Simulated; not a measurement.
**Ti2C: energy landscapes**

Aim: for Ti2C, disturb the structure and relax it again.

Program: an electronic-structure code. Level of theory: DFT PBEsol, scalar-relativistic, plane waves, PAW. These are calculated values, not measurements.

1 further run of the same task is left out (set aside as unsound or not needed).

## (1) The structure to begin with

Symmetry: R-3m, No. 166, trigonal system. The conventional cell has a = 3.053 Å, b = 3.053 Å, c = 14.318 Å, α = 90.00°, β = 90.00°, γ = 120.00°. Ti (site symmetry 3m) has 3 C at 2.10 Å in its first shell of neighbours. Around C (site symmetry -3m) lie 6 Ti at 2.10 Å.

As a file:

```
CELL_PARAMETERS angstrom
1.52640 0.88127 4.77274
-1.52640 0.88127 4.77274
0.00000 -1.76254 4.77274
ATOMIC_POSITIONS crystal
Ti 0.24582 0.24582 0.24582
Ti 0.75418 0.75418 0.75418
C 0.50000 0.50000 0.50000
```

It goes back to an entry of the Materials Project, which need not be the stable form.

This cell was relaxed beforehand with the same method: volume 12.84 Å³/atom, gap on the mesh none (metal).

## (2) Zero of energy

The reference gives a free energy of -5196.6154 eV, pressure 0.03 GPa, largest force 0.004 eV/Å and gap on the mesh none (metal). It was computed beforehand with the settings of the runs below.

## (3) The disturbance

All atoms moved at random, sigma 0.15 Å a component, cell strained at random, sigma 0.01. Displacements in the unstrained cell, with the mean shift removed:

| atom | ux (Å) | uy (Å) | uz (Å) |
| --- | --- | --- | --- |
| Ti1 | 0.102 | -0.259 | 0.021 |
| Ti2 | -0.123 | 0.266 | -0.018 |
| C3 | 0.021 | -0.007 | -0.003 |

Strain (xx, yy, zz, yz, xz, xy; engineering shear): (-0.0089, -0.0010, 0.0301, -0.0161, -0.0157, 0.0139).

## (4) The disturbed cell, one point

input.yaml

```yaml
crystal:
  lattice:
    - [1.4813532938, 0.8526153107, 4.8974910841]
    - [-1.5442862708, 0.8314550261, 4.9215252795]
    - [-0.0497918325, -1.799170472, 4.9307610007]
  atoms:
    - { symbol: Ti, position: [0.2317013226, 0.1650058332, 0.345189909] }
    - { symbol: Ti, position: [0.7630191741, 0.8434903578, 0.652257223] }
    - { symbol: C, position: [0.5052795034, 0.4915038089, 0.502552868] }
basis:
  ecutwfc: 420
kpoints:
  mp_grid: { grid: [12, 12, 12] }
hamiltonian:
  xc: pbesol
scf:
  occupations: { method: gaussian, width: 0.15 }
output:
  forces: true
  stress: true
  eigenvalues: true
```

On the command line:

```sh
$ dft run input.yaml --threads 2 --pin off --max-ram 5120MiB --backend cpu --events-out ev --progress --plain --runs-dir out
```

The log of the run, cut to the lines that bear on the results:

```text
Warning: RAYON_NUM_THREADS=2 ignored (pool sized by the plan → 2); use --threads N
[...]
Pseudopotentials: kind: paw
Pseudopotential: Ti, paw, valence charge 12, recommended cutoff 420 eV (normal), Ti.paw
Pseudopotential: C, paw, valence charge 4, recommended cutoff 420 eV (normal), C.paw
Functional definition: PBEsol
[...]
Crystal: 3 atoms, lattice volume = 39.283 Å³
Basis set: ecut = 420 eV, 751 PW (Γ), FFT grids on a1−a2, a2−a3, a1, exchange–correlation on 48×48×72 points (8 copies of the dense FFT grid, shifted against one another)
Bands: 18, of which v1, the nominal top of the filled ones, is band 14 counted from 1 (13 counted from 0)
Symmetry: 1 space group operations
Space group: P1 (ITA 1), of the structure as read, at distance tolerance 3.4e-5 Å
k-points: 868 of 1728 (time reversal used)
[...]
SCF iter   1: F=—  HF=-5195.684207 eV  |F-HF|=—  |Δ(HF+E_count)|=         —  Δρ=8.14e-3  dr2=1.55e-2  ethr=1.77e-3  ⟨swp⟩=4.0  Hψ=64393  notcnv=0
[...]
SCF iter   7: F=-5195.678788 eV  HF=-5195.678788 eV  |F-HF|=8.84e-9  |Δ(HF+E_count)|=   4.19e-8  Δρ=6.46e-6  dr2=1.67e-8  ethr=3.57e-10  ⟨swp⟩=4.2  Hψ=50089  notcnv=0
[...]
SCF converged after 7 iterations
Free energy (F): -5195.678788 eV
[...]
E sigma→0 (E₀):  -5195.663980 eV
Entropy (-TS):   -0.029615 eV (-9.872 meV/atom)
Fermi energy:    13.183676 eV
[...]
--- Forces (eV/Å), atoms counted from 1 ---
  atom   1  Ti    -1.22067206     2.11684713     0.57320678
  atom   2  Ti     1.97687014    -2.32064749    -0.89187569
  atom   3  C     -0.75619953     0.20379945     0.31867045
[...]
--- Stress (GPa, compression-positive) ---
       10.891140      -5.844958      -9.961753
       -5.844956      -6.071430      19.254054
       -9.961748      19.254052       6.951926
  P = ⅓ Tr σ = 3.9239 GPa (39.239 kbar)
--- Band table (eV; the first three rows and the last of 868) ---
  k-point 0: bands = ["-43.1045", "-42.9847", "-19.8422", "-19.3292", "-19.2942", "-19.1905", "-19.1700", "-19.1077", "2.0109", "8.4938", "10.7881", "11.0498", "11.4639", "13.5205", "14.0618", "14.2318", "15.0443", "15.2845"]
[...]
```

Wall time 31 s (2 threads of Arm Neoverse V1, shared host); peak memory 0.86 GiB.

## (5) Relaxation of the disturbed structure

input.yaml, as its differences from that of step 4:

```diff
@@ -21 +21,5 @@
   eigenvalues: true
+relax:
+  adjacent_minimum: "off"
+  f_tol: 0.01
+  max_steps: 80
```

On the command line:

```sh
$ dft run input.yaml --threads 2 --pin off --max-ram 5120MiB --backend cpu --events-out ev --progress --plain --runs-dir out
```

The log of the run, cut to the lines that bear on the results:

```text
Warning: output.stress: scf.convergence.dr2_threshold = 1e-7 eV (the SCF's general default) is looser than the 3e-10 eV advised for a printed stress (1e-10 eV for each atom of the cell: 3). What an SCF threshold leaves in a stress goes as its square root, and in the free energy as the [...]
Warning: RAYON_NUM_THREADS=2 ignored (pool sized by the plan → 2); use --threads N
[...]
[... 4 set-up lines as earlier in the session ...]
[...]
Crystal: 3 atoms, lattice volume = 39.283 Å³
Basis set: ecut = 420 eV, 751 PW (Γ), FFT grids on a1−a2, a2−a3, a1, exchange–correlation on 48×48×72 points (8 copies of the dense FFT grid, shifted against one another)
Bands: 18, of which v1, the nominal top of the filled ones, is band 14 counted from 1 (13 counted from 0)
[... 2 set-up lines as earlier in the session ...]
[...]
Entropy (-TS):   -0.021161 eV (-7.054 meV/atom)
Fermi energy:    13.288976 eV
[...]
--- Forces (eV/Å), atoms counted from 1 ---
  atom   1  Ti     0.00000998    -0.00001648     0.00000729
  atom   2  Ti     0.00008591     0.00001043    -0.00020116
  atom   3  C     -0.00009590     0.00000605     0.00019394
[...]
--- Stress (GPa, compression-positive) ---
        0.835512      -2.078199       0.959519
       -2.078199      -0.269014       0.440356
        0.959519       0.440356      -5.700059
  P = ⅓ Tr σ = -1.7112 GPa (-17.112 kbar)
--- Band table (eV; the first three rows and the last of 868) ---
  k-point 0: bands = ["-43.1610", "-43.0621", "-19.8642", "-19.3092", "-19.2985", "-19.2974", "-19.2443", "-19.2260", "1.8859", "8.3185", "10.7233", "10.8717", "11.1076", "13.7959", "13.9462", "14.1010", "15.1812", "15.2687"]
[...]
--- Relaxed structure (5 steps of the walk, 5 accepted, 0 SCFs on fresh bases) ---
  F+E_penalty+E_count = -5196.58718479 eV   max|allowed force component| = 2.012e-4 eV/Å
  atoms:
    - { symbol: Ti, position: [0.2511596189470748, 0.24441147798913473, 0.23799106474406437] }
    - { symbol: Ti, position: [0.7488399000233067, 0.7555904317760306, 0.7620095656715903] }
    - { symbol: C, position: [0.5000004811296185, 0.4999980901348346, 0.49999936958434515] }
```

Run time: 3 min. Hardware: 2 threads of Arm Neoverse V1, shared host; peak memory 0.93 GiB.

Step by step:

| step | energy from step 1 (eV/cell) | largest force component (eV/Å) |
| --- | --- | --- |
| 1 | 0.0000 | 2.3206 |
| 2 | -0.7565 | 1.1716 |
| 3 | -0.9081 | 0.0636 |
| 4 | -0.9084 | 0.0119 |
| 5 | -0.9084 | 0.0002 |

Step 1 is the start.

## (6) The reference: the undisturbed cell on the scan's mesh

input.yaml

```yaml
crystal:
  lattice:
    - [3.0528071913, 0.0, 0.0]
    - [-1.5264035956, 0.8812695268, 4.7727429381]
    - [0.0, -5.287617161, 0.0]
  atoms:
    - { symbol: Ti, position: [0.8687270161, 0.7374540321, 0.6229090054] }
    - { symbol: Ti, position: [0.3687270161, 0.7374540321, 0.1229090054] }
    - { symbol: Ti, position: [0.6312729839, 0.2625459679, 0.8770909946] }
    - { symbol: Ti, position: [0.1312729839, 0.2625459679, 0.3770909946] }
    - { symbol: C, position: [0.25, 0.5, 0.75] }
    - { symbol: C, position: [0.75, 0.5, 0.25] }
basis:
  ecutwfc: 420
kpoints:
  mp_grid: { grid: [12, 12, 8] }
hamiltonian:
  xc: pbesol
scf:
  occupations: { method: gaussian, width: 0.15 }
output:
  forces: true
  stress: true
  eigenvalues: true
  write_density: true
  write_potential: true
  elf: true
  volumetric_format: npy
```

On the command line:

```sh
$ dft run input.yaml --threads 2 --pin off --max-ram 5120MiB --backend cpu --events-out ev --progress --plain --runs-dir out
```

The log of the run, cut to the lines that bear on the results:

```text
Warning: RAYON_NUM_THREADS=2 ignored (pool sized by the plan → 2); use --threads N
[...]
[... 4 set-up lines as earlier in the session ...]
[...]
Crystal: 6 atoms, lattice volume = 77.042 Å³
Basis set: ecut = 420 eV, 1501 PW (Γ), exchange–correlation on 48×72×72 points (8 copies of the dense FFT grid, shifted against one another)
Bands: 34, of which v1, the nominal top of the filled ones, is band 28 counted from 1 (27 counted from 0)
Symmetry: 8 space group operations
Space group: R-3m (ITA 166), of the structure as read, at distance tolerance 4.3e-5 Å
k-points: 320 of 1152
[...]
SCF iter   1: F=—  HF=-10393.248850 eV  |F-HF|=—  |Δ(HF+E_count)|=         —  Δρ=8.88e-3  dr2=4.98e-2  ethr=1.77e-3  ⟨swp⟩=4.6  Hψ=41907  notcnv=0
[...]
SCF iter   7: F=-10393.230189 eV  HF=-10393.230189 eV  |F-HF|=3.48e-8  |Δ(HF+E_count)|=   1.21e-7  Δρ=8.27e-6  dr2=6.06e-8  ethr=1.79e-10  ⟨swp⟩=9.8  Hψ=67460  notcnv=0
[...]
SCF converged after 7 iterations
Free energy (F): -10393.230189 eV
[...]
E sigma→0 (E₀):  -10393.209689 eV
Entropy (-TS):   -0.041001 eV (-6.833 meV/atom)
Fermi energy:    13.587185 eV
[...]
--- Forces (eV/Å), atoms counted from 1 ---
  atom   1  Ti    -0.00000000    -0.00070840    -0.00200711
  atom   2  Ti    -0.00000000    -0.00070840    -0.00200711
  atom   3  Ti     0.00000000     0.00070840     0.00200711
  atom   4  Ti     0.00000000     0.00070840     0.00200711
  atom   5  C      0.00000000     0.00000000     0.00000000
  atom   6  C      0.00000000     0.00000000     0.00000000
[...]
--- Stress (GPa, compression-positive) ---
        0.023874      -0.000000       0.000000
       -0.000000       0.022078      -0.005600
        0.000000      -0.005599       0.039491
  P = ⅓ Tr σ = 0.0285 GPa (0.285 kbar)
--- Band table (eV; the first three rows and the last of 320) ---
[...]
```

Run time: 33 s. Hardware: 2 threads of Arm Neoverse V1, shared host; peak memory 0.79 GiB.

Density in a lattice plane of the grid's cell (edges 3.05 and 5.29 Å, at 0.263 of the third edge), which holds Ti.

Ten even steps from ' ' (0.14 e/Å³) to '@' (9.72 e/Å³):
```
            ..==**##++--..  
            ::**@@@@%%++::  
            ::**@@@@%%++::  
            ..--****++--..  
              ..::::..      
                            
                            
                            
                            
..::::::..                  
==**##**--..              ..
**@@@@%%++::              ::
**@@@@%%++..              ::
--****++--..              ..
..::::..                    
                            
                            
                            
                            
              ..::::..      
```
Columns run along the first of these edges and rows up along the second, over one cell in 14 and 20 even steps from the bottom left corner. Atoms in the plane (fractional): Ti at (0.63, 0.88), Ti at (0.13, 0.38).

ELF in the same plane.

Ten even steps from '0' (0.08) to '9' (0.64):
```
01210279768951
02310498203872
03421388203872
26751269878841
58974125787411
79986200111013
67776421000125
22222222222222
11210012333100
67775100232002
98689510121027
82038720231049
82048720342138
98898412675126
58874115897312
11210137998631
10001356777642
22222222222222
23331001221101
02320026887510
```
Columns run along the first of these edges and rows up along the second, over one cell in 14 and 20 even steps from the bottom left corner. Atoms in the plane (fractional): Ti at (0.63, 0.88), Ti at (0.13, 0.38).

Both are smooth fields of the valence electrons: close to the nuclei they are not physical.

Maxima of ELF outside the ion cores: 0.81 between the atoms, 2.2 Å from Ti; 0.80 in the shell around C, 0.7 Å from C; 0.80 beside C, off the lines to its neighbours, 0.7 Å from C.

The cell is repeated 2 times, 6 atoms in all. The reference gives a free energy of -10393.2302 eV, pressure 0.03 GPa, largest force 0.002 eV/Å and gap on the mesh none (metal).

## (7) The disturbance

A zone-boundary wave of random shape, sigma 0.02 Å. Displacements in the unstrained cell, with the mean shift removed:

| atom | ux (Å) | uy (Å) | uz (Å) |
| --- | --- | --- | --- |
| Ti1 | -0.012 | -0.027 | 0.020 |
| Ti2 | 0.012 | 0.027 | -0.020 |
| Ti3 | -0.002 | -0.025 | -0.013 |
| Ti4 | 0.002 | 0.025 | 0.013 |
| C5 | 0.003 | 0.008 | 0.020 |
| C6 | -0.003 | -0.008 | -0.020 |

## (8) Single point of the disturbed structure

input.yaml

```yaml
crystal:
  lattice:
    - [3.0528071913, 0.0, 0.0]
    - [-1.5264035956, 0.8812695268, 4.7727429381]
    - [0.0, -5.287617161, 0.0]
  atoms:
    - { symbol: Ti, position: [0.8668282531, 0.741590411, 0.6287940938] }
    - { symbol: Ti, position: [0.370625779, 0.7333176532, 0.117023917] }
    - { symbol: Ti, position: [0.6293957965, 0.2598247046, 0.8813996026] }
    - { symbol: Ti, position: [0.1331501714, 0.2652672312, 0.3727823866] }
    - { symbol: C, position: [0.2530535553, 0.5041100014, 0.7490826194] }
    - { symbol: C, position: [0.7469464447, 0.4958899986, 0.2509173806] }
basis:
  ecutwfc: 420
kpoints:
  mp_grid: { grid: [12, 12, 8] }
hamiltonian:
  xc: pbesol
scf:
  occupations: { method: gaussian, width: 0.15 }
output:
  forces: true
  stress: true
  eigenvalues: true
  write_density: true
  write_potential: true
  elf: true
  volumetric_format: npy
```

On the command line:

```sh
$ dft run input.yaml --threads 2 --pin off --max-ram 5120MiB --backend cpu --events-out ev --progress --plain --runs-dir out
```

The log of the run, cut to the lines that bear on the results:

```text
Warning: RAYON_NUM_THREADS=2 ignored (pool sized by the plan → 2); use --threads N
[...]
[... 4 set-up lines as earlier in the session ...]
[...]
Crystal: 6 atoms, lattice volume = 77.042 Å³
Basis set: ecut = 420 eV, 1501 PW (Γ), exchange–correlation on 48×72×72 points (8 copies of the dense FFT grid, shifted against one another)
Bands: 34, of which v1, the nominal top of the filled ones, is band 28 counted from 1 (27 counted from 0)
[... 1 set-up line as earlier in the session ...]
Space group: P1 (ITA 1), of the structure as read, at distance tolerance 4.3e-5 Å
k-points: 580 of 1152 (time reversal used)
[...]
SCF iter   1: F=—  HF=-10393.202370 eV  |F-HF|=—  |Δ(HF+E_count)|=         —  Δρ=8.90e-3  dr2=5.22e-2  ethr=1.77e-3  ⟨swp⟩=4.5  Hψ=76062  notcnv=0
[...]
SCF iter   7: F=-10393.183376 eV  HF=-10393.183376 eV  |F-HF|=4.28e-8  |Δ(HF+E_count)|=   1.40e-7  Δρ=8.98e-6  dr2=7.21e-8  ethr=1.79e-10  ⟨swp⟩=10.3  Hψ=124881  notcnv=0
[...]
SCF converged after 7 iterations
Free energy (F): -10393.183376 eV
[...]
E sigma→0 (E₀):  -10393.162517 eV
Entropy (-TS):   -0.041717 eV (-6.953 meV/atom)
Fermi energy:    13.588326 eV
[...]
--- Forces (eV/Å), atoms counted from 1 ---
  atom   1  Ti     0.18280247     0.45062717    -0.24406763
  atom   2  Ti    -0.17302716    -0.49197920     0.26662030
  atom   3  Ti     0.04700178     0.50764965     0.21214815
  atom   4  Ti    -0.05236323    -0.52398224    -0.24401530
  atom   5  C     -0.13407765     0.00770362    -0.50806579
  atom   6  C      0.12966325     0.04998300     0.51738507
[...]
--- Stress (GPa, compression-positive) ---
        0.326234       0.038938       0.012337
        0.038938       0.357723      -0.034432
        0.012337      -0.034432       0.256520
  P = ⅓ Tr σ = 0.3135 GPa (3.135 kbar)
--- Band table (eV; the first three rows and the last of 580) ---
[...]
```

Wall time 1.7 min (2 threads of Arm Neoverse V1, shared host); peak memory 1.2 GiB.

Density in a lattice plane of the grid's cell (edges 3.05 and 5.29 Å, at 0.260 of the third edge), which holds Ti.

Ten even steps from ' ' (0.13 e/Å³) to '@' (9.70 e/Å³):
```
            ..==**##**--..  
            --**@@@@%%++::  
            ::**@@@@%%++..  
            ..--++**++::    
              ....::..      
                            
                            
                            
                            
..::::..                    
--****++--..              ..
**@@@@%%++..              ::
**@@@@%%++::              ::
==**##++--..              ..
..::::::..                  
                            
                            
                            
                            
              ..::::::..    
```
Columns run along the first of these edges and rows up along the second, over one cell in 14 and 20 even steps from the bottom left corner. Atoms in the plane (fractional): Ti at (0.63, 0.88), Ti at (0.13, 0.37).

ELF in the same plane.

Values, 12 rows by 6 columns:
```
0.10 0.22 0.21 0.58 0.21 0.58
0.15 0.34 0.19 0.58 0.31 0.52
0.36 0.54 0.19 0.37 0.52 0.19
0.49 0.56 0.37 0.11 0.08 0.19
0.17 0.17 0.19 0.24 0.25 0.22
0.40 0.50 0.23 0.13 0.24 0.10
0.61 0.27 0.57 0.10 0.22 0.20
0.56 0.21 0.54 0.15 0.37 0.20
0.44 0.58 0.23 0.37 0.58 0.19
0.12 0.11 0.18 0.49 0.56 0.36
0.24 0.26 0.21 0.16 0.16 0.17
0.14 0.27 0.10 0.47 0.57 0.25
```
Columns run along the first of these edges and rows up along the second, over one cell in 6 and 12 even steps from the bottom left corner. Atoms in the plane (fractional): Ti at (0.63, 0.88), Ti at (0.13, 0.37).

Both are smooth fields of the valence electrons: close to the nuclei they are not physical.

Outside the cores ELF peaks at 0.81 between the atoms, 2.1 Å from Ti; 0.80 beside C, off the lines to its neighbours, 0.7 Å from C; 0.80 in the shell around C, 0.7 Å from C.

[end of part 1 of 2]
